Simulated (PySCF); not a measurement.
**CHBr (SMILES [CH]Br) at UM06-2X/STO-3G**

What is the vertical triplet–singlet gap of CHBr at UM06-2X/STO-3G? The job is set up through a Python script.

Program for the calculation: PySCF 2.14.0.

5 further runs of the same task are left out: 5 set aside as unsound or not needed.

## 1. The system as given

The species is CHBr (3 atoms), meant as a triplet with charge 0. As SMILES, `[CH]Br`. Geometry: relaxed at GFN2-xTB.

Bond lengths: C1–Br2 1.787 Å, C1–H3 1.068 Å. Angles: Br2–C1–H3 126.6°.

## 2. The energy at UM06-2X/STO-3G

start.xyz

```xyz
3

C     -0.278470    -0.341340    -0.186950
Br     1.257870    -0.061580     0.682540
H     -0.979400     0.402920    -0.495590
```

run.py

```python
# [CH]Br
from pyscf import gto, dft

mol = gto.M(
    atom='start.xyz',
    max_memory=1860,
    verbose=4,
    basis='sto-3g',
    spin=2,
)

ks = dft.UKS(mol, xc='m06-2x')
ks.conv_tol = 1e-10
ks.grids.level = 5
ks.kernel()
if not ks.converged:
    ks = ks.newton().run(ks.mo_coeff, ks.mo_occ)

e_final = ks.e_tot
print(f'total energy: {e_final:.8f} hartree')
```

The run is started by

```
OMP_NUM_THREADS=1 python run.py
```

What it wrote:

```text
PySCF version 2.14.0

[INPUT] num. atoms = 3
[INPUT] num. electrons = 42
[INPUT] charge = 0
[INPUT] spin (= nelec alpha-beta = 2S) = 2
[INPUT] symmetry False subgroup None
[INPUT] Mole.unit = angstrom
[INPUT] Symbol           X                Y                Z      unit          X                Y                Z       unit  Magmom
[INPUT]  1 C     -0.278470000000  -0.341340000000  -0.186950000000 AA   -0.526232033908  -0.645039115359  -0.353284298987 Bohr   0.0
[INPUT]  2 Br     1.257870000000  -0.061580000000   0.682540000000 AA    2.377029800307  -0.116369334751   1.289813669061 Bohr   0.0
[INPUT]  3 H     -0.979400000000   0.402920000000  -0.495590000000 AA   -1.850797766399   0.761408450110  -0.936529370073 Bohr   0.0

nuclear repulsion = 72.351772989921
number of shells = 12
number of NR pGTOs = 72
number of NR cGTOs = 24
basis = sto-3g
ecp = {}

******** <class 'pyscf.dft.uks.UKS'> ********
method = UKS
initial guess = minao
damping factor = 0
level_shift factor = 0
DIIS = <class 'pyscf.scf.diis.CDIIS'>
diis_start_cycle = 1
diis_space = 8
diis_damp = 0
SCF conv_tol = 1e-10
SCF conv_tol_grad = None
SCF max_cycles = 50
direct_scf = True
direct_scf_tol = 1e-13
number electrons alpha = 22  beta = 20
XC library pyscf.dft.libxc version 7.0.0
    S. Lehtola, C. Steigemann, M. J.T. Oliveira, and M. A.L. Marques.,  SoftwareX 7, 1–5 (2018)
XC functionals = m06-2x
    Y. Zhao and D. G. Truhlar.,  Theor. Chem. Acc. 120, 215 (2008)
    Y. Zhao and D. G. Truhlar.,  Theor. Chem. Acc. 120, 215 (2008)
radial grids:
    Treutler-Ahlrichs [JCP 102, 346 (1995); DOI:10.1063/1.469408] (M4) radial grids

becke partition: Becke, JCP 88, 2547 (1988); DOI:10.1063/1.454033
pruning grids: <function nwchem_prune>
grids dens level: 5
symmetrized grids: False
atomic radii adjust function: <function treutler_atomic_radii_adjust>
small_rho_cutoff = 0
Set gradient conv threshold to 1e-05
tot grids = 111256
init E= -2580.63228421659
[... the frontier-level lines of each cycle are left out ...]


cycle= 1 E= -2584.05108241197  delta_E= -3.42  |g|= 0.204  |ddm|= 1.73
cycle= 2 E= -2584.08707356722  delta_E= -0.036  |g|= 0.12  |ddm|= 0.662
cycle= 3 E= -2584.10107267426  delta_E= -0.014  |g|= 0.0283  |ddm|= 0.252
cycle= 4 E= -2584.10240363672  delta_E= -0.00133  |g|= 0.00939  |ddm|= 0.0779
cycle= 5 E= -2584.10267323908  delta_E= -0.00027  |g|= 0.000968  |ddm|= 0.0541
cycle= 6 E= -2584.10267589223  delta_E= -2.65e-06  |g|= 0.000143  |ddm|= 0.00522
cycle= 7 E= -2584.10267593926  delta_E= -4.7e-08  |g|= 2.53e-05  |ddm|= 0.00067
cycle= 8 E= -2584.10267594135  delta_E= -2.1e-09  |g|= 6.5e-06  |ddm|= 0.000139
cycle= 9 E= -2584.10267594149  delta_E= -1.38e-10  |g|= 6.59e-07  |ddm|= 4.09e-05
cycle= 10 E= -2584.10267594149  delta_E= 1.82e-12  |g|= 1.47e-07  |ddm|= 3.24e-06
Extra cycle  E= -2584.10267594149  delta_E= -9.09e-13  |g|= 5.95e-08  |ddm|= 4.77e-07
converged SCF energy = -2584.10267594149  <S^2> = 2.0053758  2S+1 = 3.0035817
total energy: -2584.10267594 hartree
```

It took 6 s on 1 thread of Arm Neoverse V1, shared host; peak memory 0.22 GiB.

## 3. The singlet at the same level

job.py

```python
from pyscf import gto, dft

mol = gto.M(
    atom=[
    ('C', (-0.278470, -0.341340, -0.186950)),
    ('Br', (1.257870, -0.061580, 0.682540)),
    ('H', (-0.979400, 0.402920, -0.495590)),
],
    basis='sto-3g',
    max_memory=1860,
    verbose=3,
    charge=0,
    spin=0,
)

myscf = dft.RKS(mol)
myscf.xc = 'm06-2x'
myscf.conv_tol = 1e-10
myscf.grids.level = 5
myscf.kernel()
if not myscf.converged:
    myscf = myscf.newton().run(myscf.mo_coeff, myscf.mo_occ)

energy = myscf.e_tot
print(f'total energy: {energy:.8f} hartree')
```

The run is started by

```
OMP_NUM_THREADS=1 python job.py
```

What it wrote:

```text
converged SCF energy = -2584.06622018798
total energy: -2584.06622019 hartree
```

Run time: 3 s. Hardware: 1 thread of Arm Neoverse V1, shared host; peak memory 0.2 GiB.

## 4. Summary of results

Level: UM06-2X/STO-3G.

| quantity | value |
| --- | --- |
| triplet: total energy | -2584.10268 Eh |
| triplet: dipole moment | 0.59 D |
| triplet: HOMO energy (highest over α and β) | -4.89 eV |
| triplet: LUMO energy (lowest over α and β) | 3.15 eV |
| triplet: ⟨S²⟩ | 2.005 |
| singlet: total energy | -2584.06622 Eh |
| singlet: dipole moment | 1.70 D |
| singlet: HOMO energy | -3.89 eV |
| singlet: LUMO energy | 1.71 eV |
| singlet: HOMO–LUMO gap | 5.61 eV |
| vertical energy of the singlet above the triplet | 0.992 eV |

At this shape the singlet lies 0.99 eV (22.9 kcal/mol) above the triplet. In a minimal basis such a difference can be off by several eV, whatever the method.
